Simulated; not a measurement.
# Pb: one cell under several functionals

Aim: hold the geometry of Pb and change the functional (LDA, PBEsol, r²SCAN), with LAPW and PAW, to see how pressure and electronic structure move. Some runs scale the volume too.

The COD entry's cell or inner coordinates are ideal or old and differ from later refinements, so a difference from it is no clean test against experiment.

Computed with an electronic-structure code (DFT, scalar-relativistic, functionals as named in each step, unless a step's input says otherwise).

**1. Starting point**

The structure is cubic, space group Fm-3m (No. 225). The conventional cell has a = 4.940 Å, b = 4.940 Å, c = 4.940 Å, α = 90.00°, β = 90.00°, γ = 90.00°. Around Pb (site symmetry m-3m) lie 12 Pb at 3.49 Å.

As a file:

```
Pb
1.0
     0.00000    2.46980    2.46980
     2.46980    0.00000    2.46980
     2.46980    2.46980    0.00000
Pb
1
Cartesian
  0.0000 0.0000 0.0000
```

**2. LDA, LAPW**

The input, input.yaml:

```yaml
crystal:
  lattice:
    - [0.0, 2.4698, 2.4698]
    - [2.4698, 0.0, 2.4698]
    - [2.4698, 2.4698, 0.0]
  atoms:
    - { symbol: Pb, position: [0.0, 0.0, 0.0] }
kpoints:
  mp_grid: { grid: [13, 13, 13] }
  band_path:
    path:
      - [0.0, 0.0, 0.0]
      - [0.5, 0.0, 0.5]
      - [0.625, 0.25, 0.625]
      - [0.375, 0.375, 0.75]
      - [0.0, 0.0, 0.0]
      - [0.5, 0.5, 0.5]
      - [0.5, 0.25, 0.75]
      - [0.5, 0.0, 0.5]
    npoints: 5
scf:
  occupations: { method: fermi_dirac, width: 0.08 }
hamiltonian:
  xc: lda
  pseudopotentials: { kind: all_electron, lapw: { basis_error: 0.00025 } }
output:
  forces: true
  stress: true
  eigenvalues: true
```

Command:

```console
$ dft run input.yaml --threads 1 --pin off --max-ram 2048MiB --backend cpu --events-out ev --progress --plain --runs-dir out
```

Output, shortened:

```text
LAPW: plane waves up to 6.893 Å⁻¹, error target 2.5e-4 eV per atom; small_component_spin mean_spin; Pb in spheres of 1.746 Å, 36 of its electrons in bands, Dirac shells []
[...]
Pseudopotentials: kind: all_electron
Pseudopotential: Pb, LAPW, valence charge 36, Koelling and Harmon's equation, gaussian nucleus
Functional definition: SPW92
[...]
Crystal: 1 atoms, lattice volume = 30.131 Å³
Basis set: ecut = 181.01194980195956 eV, 169 PW (Γ), exchange–correlation at level 2
Bands: 22, of which v1, the nominal top of the filled ones, is band 18 counted from 1 (17 counted from 0)
Symmetry: 48 space group operations
Space group: Fm-3m (ITA 225), of the structure as read, at distance tolerance 3.1e-5 Å
k-points: 84 of 2197
[...]
SCF iter   1: F=—  HF=-567762.775657 eV  |F-HF|=—  |Δ(HF+E_count)|=         —  Δρ=3.18e-3  dr2=2.36e-3  ethr=6.50e-6  ⟨swp⟩=3.9  Hψ=12482  notcnv=0
[...]
SCF iter   7: F=-567762.760891 eV  HF=-567762.760891 eV  |F-HF|=9.31e-9  |Δ(HF+E_count)|=   1.47e-7  Δρ=1.02e-5  dr2=2.44e-8  ethr=1.06e-9  ⟨swp⟩=2.1  Hψ=5474  notcnv=0
[...]
NSCF: frozen V_eff on 36 k-points
SCF converged after 7 iterations
Free energy (F): -567762.760891 eV
[...]
E sigma→0 (E₀):  -567762.754930 eV
Entropy (-TS):   -0.011922 eV (-11.922 meV/atom)
Fermi energy:    15.482130 eV
[...]
--- Forces (eV/Å), atoms counted from 1 ---
  atom   1  Pb     0.00000000     0.00000000     0.00000000
[...]
--- Stress (GPa, compression-positive) ---
       -1.702988      -0.000000      -0.000000
       -0.000000      -1.702988       0.000000
       -0.000000       0.000000      -1.702988
  P = ⅓ Tr σ = -1.7030 GPa (-17.030 kbar)
--- Band table (eV; the first three rows and the last of 84) ---
  k-point 0: bands = ["-124.2674", "-113.4020", "-113.4020", "-113.4020", "-113.4018", "-113.4018", "-113.4018", "-113.4015", "-65.9592", "-65.9592", "-65.9592", "-1.5598", "-1.5598", "-1.5598", "-1.4144", "-1.4144", "3.5826", "22.7983", "22.7983", "22.7983", "25.2630", "26.9143"]
[...]
```

Run time: 5.3 s. Hardware: 1 thread of AMD EPYC 9R45 (Zen 5), shared host; peak memory 0.35 GiB.

Result: pressure -1.70 GPa; no gap.

**3. LDA, PAW**

input.yaml, as its differences from that of step 2:

```diff
@@ -24,3 +24,3 @@
   xc: lda
-  pseudopotentials: { kind: all_electron, lapw: { basis_error: 0.00025 } }
+  pseudopotentials: { kind: paw }
 output:
@@ -29 +29,2 @@
   eigenvalues: true
+  efg: { contact_densities: true }
```

Command:

```console
$ dft run input.yaml --threads 1 --pin off --max-ram 2048MiB --backend cpu --events-out ev --progress --plain --runs-dir out
```

Output, shortened:

```text
Pb: output.efg is read without spin–orbit coupling, which moves field gradients at and beside such atoms by some per cent and up to a factor of two; PAW files take it under magnetization.noncollinear and magnetization.spin_orbit
[...]
Pseudopotentials: kind: paw
Pseudopotential: Pb, paw, valence charge 14, recommended cutoff 420 eV (normal)
[... 1 set-up line as earlier in the session ...]
[...]
Crystal: 1 atoms, lattice volume = 30.131 Å³
Basis set: ecut = 420 eV, 609 PW (Γ)
Bands: 11, of which v1, the nominal top of the filled ones, is band 7 counted from 1 (6 counted from 0)
[... 2 set-up lines as earlier in the session ...]
k-points: 84 of 2197
[...]
SCF iter   1: F=—  HF=-11602.354713 eV  |F-HF|=—  |Δ(HF+E_count)|=         —  Δρ=4.82e-3  dr2=3.81e-3  ethr=1.77e-3  ⟨swp⟩=5.7  Hψ=6106  notcnv=0
[...]
NSCF: frozen V_eff on 36 k-points
SCF converged after 6 iterations
Free energy (F): -11602.352970 eV
[...]
E sigma→0 (E₀):  -11602.347006 eV
Entropy (-TS):   -0.011927 eV (-11.927 meV/atom)
Fermi energy:    10.755176 eV
[...]
--- Forces (eV/Å), atoms counted from 1 ---
  atom   1  Pb    -0.00000000     0.00000000     0.00000000
[...]
--- Stress (GPa, compression-positive) ---
       -1.709605       0.000000       0.000000
        0.000000      -1.709605      -0.000000
       -0.000000       0.000000      -1.709605
  P = ⅓ Tr σ = -1.7096 GPa (-17.096 kbar)
--- PAW observables at the nuclei: V_zz in 10²¹ V/m², potentials from the cell's mean, atoms counted from 1 ---
  atom   1  Pb V_zz =    -0.000000   η = 0.0000   by run symmetry: forbidden
            electrostatic potential = -17482.014933 V   contact ρ = 16469096.841220 e/Å³
--- Band table (eV; the first three rows and the last of 84) ---
  k-point 0: bands = ["-6.2860", "-6.2860", "-6.2860", "-6.1407", "-6.1407", "-1.1439", "18.0727", "18.0727", "18.0727", "20.5380", "22.1711"]
[...]
```

It took 1.6 s on 1 thread of AMD EPYC 9R45 (Zen 5), shared host; peak memory 0.42 GiB.

Read from it: pressure -1.71 GPa; no gap.

**4. LDA, LAPW, volume × 0.96**

The input, input.yaml:

```yaml
crystal:
  lattice:
    - [0.0, 2.4364202325, 2.4364202325]
    - [2.4364202325, 0.0, 2.4364202325]
    - [2.4364202325, 2.4364202325, 0.0]
  atoms:
    - { symbol: Pb, position: [0.0, 0.0, 0.0] }
kpoints:
  mp_grid: { grid: [13, 13, 13] }
scf:
  occupations: { method: fermi_dirac, width: 0.08 }
hamiltonian:
  xc: lda
  pseudopotentials: { kind: all_electron, lapw: { basis_error: 0.00025 } }
output:
  forces: true
  stress: true
  eigenvalues: true
```

Command:

```console
$ dft run input.yaml --threads 1 --pin off --max-ram 2048MiB --backend cpu --events-out ev --progress --plain --runs-dir out
```

Output, shortened:

```text
LAPW: plane waves up to 7.011 Å⁻¹, error target 2.5e-4 eV per atom; small_component_spin mean_spin; Pb in spheres of 1.723 Å, 36 of its electrons in bands, Dirac shells []
[...]
[... 3 set-up lines as earlier in the session ...]
[...]
Crystal: 1 atoms, lattice volume = 28.926 Å³
Basis set: ecut = 187.28574694225242 eV, 169 PW (Γ), exchange–correlation at level 2
Bands: 22, of which v1, the nominal top of the filled ones, is band 18 counted from 1 (17 counted from 0)
[... 2 set-up lines as earlier in the session ...]
k-points: 84 of 2197
[...]
SCF iter   1: F=—  HF=-567762.782338 eV  |F-HF|=—  |Δ(HF+E_count)|=         —  Δρ=3.27e-3  dr2=2.40e-3  ethr=6.59e-6  ⟨swp⟩=3.8  Hψ=12491  notcnv=0
[...]
SCF iter   7: F=-567762.766684 eV  HF=-567762.766684 eV  |F-HF|=9.20e-9  |Δ(HF+E_count)|=   1.53e-7  Δρ=9.24e-6  dr2=1.63e-8  ethr=8.29e-10  ⟨swp⟩=2.3  Hψ=5496  notcnv=0
[...]
SCF converged after 7 iterations
Free energy (F): -567762.766684 eV
[...]
E sigma→0 (E₀):  -567762.761016 eV
Entropy (-TS):   -0.011337 eV (-11.337 meV/atom)
Fermi energy:    16.316786 eV
[...]
--- Forces (eV/Å), atoms counted from 1 ---
  atom   1  Pb    -0.00000000     0.00000000     0.00000000
[...]
--- Stress (GPa, compression-positive) ---
        0.243920       0.000000       0.000000
        0.000000       0.243920       0.000000
        0.000000       0.000000       0.243920
  P = ⅓ Tr σ = 0.2439 GPa (2.439 kbar)
--- Band table (eV; the first three rows and the last of 84) ---
  k-point 0: bands = ["-123.4596", "-112.5909", "-112.5909", "-112.5909", "-112.5906", "-112.5906", "-112.5906", "-112.5903", "-65.1525", "-65.1525", "-65.1525", "-0.7778", "-0.7778", "-0.7778", "-0.6131", "-0.6131", "4.1145", "23.9443", "23.9443", "23.9443", "26.1009", "28.2588"]
[...]
```

Run time: 3.3 s. Hardware: 1 thread of AMD EPYC 9R45 (Zen 5), shared host; peak memory 0.35 GiB.

In short: pressure 0.24 GPa; no gap.

**5. LDA, PAW, volume × 0.96**

input.yaml, as its differences from that of step 4:

```diff
@@ -13,3 +13,3 @@
   xc: lda
-  pseudopotentials: { kind: all_electron, lapw: { basis_error: 0.00025 } }
+  pseudopotentials: { kind: paw }
 output:
@@ -18 +18,2 @@
   eigenvalues: true
+  efg: { contact_densities: true }
```

Command:

```console
$ dft run input.yaml --threads 1 --pin off --max-ram 2048MiB --backend cpu --events-out ev --progress --plain --runs-dir out
```

Output, shortened:

```text
Pb: output.efg is read without spin–orbit coupling, which moves field gradients at and beside such atoms by some per cent and up to a factor of two; PAW files take it under magnetization.noncollinear and magnetization.spin_orbit
[...]
[... 3 set-up lines as earlier in the session ...]
[...]
Crystal: 1 atoms, lattice volume = 28.926 Å³
Basis set: ecut = 420 eV, 537 PW (Γ)
Bands: 11, of which v1, the nominal top of the filled ones, is band 7 counted from 1 (6 counted from 0)
[... 2 set-up lines as earlier in the session ...]
k-points: 84 of 2197
[...]
SCF iter   1: F=—  HF=-11602.360601 eV  |F-HF|=—  |Δ(HF+E_count)|=         —  Δρ=5.05e-3  dr2=4.02e-3  ethr=1.77e-3  ⟨swp⟩=5.8  Hψ=6185  notcnv=0
[...]
SCF converged after 6 iterations
Free energy (F): -11602.358811 eV
[...]
E sigma→0 (E₀):  -11602.353138 eV
Entropy (-TS):   -0.011347 eV (-11.347 meV/atom)
Fermi energy:    11.392624 eV
[...]
--- Forces (eV/Å), atoms counted from 1 ---
  atom   1  Pb    -0.00000000     0.00000000    -0.00000000
[...]
--- Stress (GPa, compression-positive) ---
        0.236137       0.000000      -0.000000
        0.000000       0.236137      -0.000000
       -0.000000       0.000000       0.236137
  P = ⅓ Tr σ = 0.2361 GPa (2.361 kbar)
--- PAW observables at the nuclei: V_zz in 10²¹ V/m², potentials from the cell's mean, atoms counted from 1 ---
  atom   1  Pb V_zz =    +0.000000   η = 0.0000   by run symmetry: forbidden
            electrostatic potential = -17482.839936 V   contact ρ = 16469092.993496 e/Å³
--- Band table (eV; the first three rows and the last of 84) ---
  k-point 0: bands = ["-5.7006", "-5.7006", "-5.7006", "-5.5361", "-5.5361", "-0.8093", "19.0214", "19.0214", "19.0214", "21.1785", "23.3177"]
[...]
```

Run time: 1.4 s. Hardware: 1 thread of AMD EPYC 9R45 (Zen 5), shared host; peak memory 0.41 GiB.

Read from it: pressure 0.24 GPa; no gap.

**6. PBEsol, LAPW**

The input, input.yaml:

```yaml
crystal:
  lattice:
    - [0.0, 2.4698, 2.4698]
    - [2.4698, 0.0, 2.4698]
    - [2.4698, 2.4698, 0.0]
  atoms:
    - { symbol: Pb, position: [0.0, 0.0, 0.0] }
kpoints:
  mp_grid: { grid: [13, 13, 13] }
  band_path:
    path:
      - [0.0, 0.0, 0.0]
      - [0.5, 0.0, 0.5]
      - [0.625, 0.25, 0.625]
      - [0.375, 0.375, 0.75]
      - [0.0, 0.0, 0.0]
      - [0.5, 0.5, 0.5]
      - [0.5, 0.25, 0.75]
      - [0.5, 0.0, 0.5]
    npoints: 5
scf:
  occupations: { method: fermi_dirac, width: 0.08 }
hamiltonian:
  xc: pbesol
  pseudopotentials: { kind: all_electron, lapw: { basis_error: 0.00025 } }
output:
  forces: true
  stress: true
  eigenvalues: true
```

Command:

```console
$ dft run input.yaml --threads 1 --pin off --max-ram 2048MiB --backend cpu --events-out ev --progress --plain --runs-dir out
```

Output, shortened:

```text
LAPW: plane waves up to 6.891 Å⁻¹, error target 2.5e-4 eV per atom; small_component_spin mean_spin; Pb in spheres of 1.746 Å, 36 of its electrons in bands, Dirac shells []
[...]
[... 2 set-up lines as earlier in the session ...]
Functional definition: PBEsol
[...]
Crystal: 1 atoms, lattice volume = 30.131 Å³
Basis set: ecut = 180.90110934056355 eV, 169 PW (Γ), exchange–correlation at level 2
Bands: 22, of which v1, the nominal top of the filled ones, is band 18 counted from 1 (17 counted from 0)
[... 2 set-up lines as earlier in the session ...]
k-points: 84 of 2197
[...]
SCF iter   1: F=—  HF=-567915.180949 eV  |F-HF|=—  |Δ(HF+E_count)|=         —  Δρ=3.53e-3  dr2=2.81e-3  ethr=7.72e-6  ⟨swp⟩=3.8  Hψ=12406  notcnv=0
[...]
SCF iter   7: F=-567915.166642 eV  HF=-567915.166642 eV  |F-HF|=8.03e-9  |Δ(HF+E_count)|=   1.36e-7  Δρ=1.52e-5  dr2=7.79e-8  ethr=2.27e-9  ⟨swp⟩=2.0  Hψ=5469  notcnv=0
[...]
NSCF: frozen V_eff on 36 k-points
SCF converged after 7 iterations
Free energy (F): -567915.166642 eV
[...]
E sigma→0 (E₀):  -567915.160771 eV
Entropy (-TS):   -0.011743 eV (-11.743 meV/atom)
Fermi energy:    15.676945 eV
[...]
--- Forces (eV/Å), atoms counted from 1 ---
  atom   1  Pb     0.00000000    -0.00000000     0.00000000
[...]
--- Stress (GPa, compression-positive) ---
       -0.147601       0.000000      -0.000000
        0.000000      -0.147601      -0.000000
       -0.000000      -0.000000      -0.147601
  P = ⅓ Tr σ = -0.1476 GPa (-1.476 kbar)
--- Band table (eV; the first three rows and the last of 84) ---
  k-point 0: bands = ["-124.0111", "-113.0637", "-113.0637", "-113.0637", "-113.0635", "-113.0635", "-113.0635", "-113.0632", "-65.7917", "-65.7917", "-65.7917", "-1.4033", "-1.4033", "-1.4033", "-1.2591", "-1.2591", "3.8047", "23.0708", "23.0708", "23.0708", "25.3528", "27.0172"]
[...]
```

It took 3.9 s on 1 thread of AMD EPYC 9R45 (Zen 5), shared host; peak memory 0.35 GiB.

Read from it: pressure -0.15 GPa; no gap.

[end of part 1 of 2]
